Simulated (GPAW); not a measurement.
# TaCo: relaxation of cell and atoms with PBEsol

TaCo:

```
CELL_PARAMETERS angstrom
3.06840 0.00000 0.00000
0.00000 3.06840 0.00000
0.00000 0.00000 3.06840
ATOMIC_POSITIONS crystal
Ta 0.00000 0.00000 0.00000
Co 0.50000 0.50000 0.50000
```

The cell comes from a database or a generator and needn't be the stable form of this composition.

| Property | Result |
| --- | --- |
| Program | GPAW 26.7.0 |
| Task | relaxation of cell and atoms |
| Functional | PBEsol |
| Potentials or basis | PAW data sets generated in the run's folder for this functional |
| Cutoff | 600 eV |
| Basis | pw |
| k mesh | 9 × 9 × 9 |
| Occupations | fermi-dirac, width 0.05 eV |
| Spin | collinear spin, ferromagnetic start |
| Starting moments | [0.0, 2.0] μB |
| Maxiter | 150 |
| Optimizer | BFGS |
| Fmax | 0.02 eV/Å |
| Max steps | 60 |
| Convergence | density=1e-05 forces=0.0001 |

- Relaxed volume: 14.04 Å³/atom
- Relaxed cell: a = 3.039 Å, b = 3.039 Å, c = 3.039 Å, α = 90.00°, β = 90.00°, γ = 90.00°
- Space group after relaxing (to 0.05 Å): Pm-3m (No. 221)
- Energy gained by relaxing: 4.7 meV/atom
- Ionic steps: 3
- Pressure after relaxing: -0.1 GPa
- Band gap on the k mesh: none (metal or under the smearing width)
- Net moment: 1.57 μB per cell
- Site moments: Ta +0.22; Co +1.26 μB

Step by step:
```tsv
step	energy change (eV)	largest force (eV/Å)	pressure (GPa)	volume (Å³)
1	0.0000	0.0000	-5.86	28.89
2	-0.0075	0.0000	-3.57	28.56
3	-0.0095	0.0000	-0.07	28.08
```

Final structure:
```yaml
crystal:
  lattice:
    - [3.03941, 0.00000, 0.00000]
    - [0.00000, 3.03941, 0.00000]
    - [0.00000, 0.00000, 3.03941]
  atoms:
    - { symbol: Ta, position: [0.00000, 0.00000, 0.00000] }
    - { symbol: Co, position: [0.50000, 0.50000, 0.50000] }
```

Levels at points of the mesh, in eV from the Fermi level:
Spin up:
| k point | band 10 | band 11 | band 12 | band 13 | band 14 | band 15 |
| --- | --- | --- | --- | --- | --- | --- |
| (0.00, 0.00, 0.00) | -2.40 | -0.13 | -0.13 | 4.14 | 4.14 | 4.14 |
Spin down:
```tsv
k point	band 8	band 9	band 10	band 11	band 12	band 13
(0.00, 0.00, 0.00)	-1.57	-1.57	-1.57	1.06	1.06	4.40
```

It took 2.2 min on 1 thread of Arm Neoverse V1, with other jobs on the host, peak memory 0.24 GiB.

Caveat: each step starts from the last one's moments, so a moment once lost doesn't come back; the real-space grid changes only in steps as the cell moves. The run has no spin-orbit coupling, so splittings on Ta are missing.
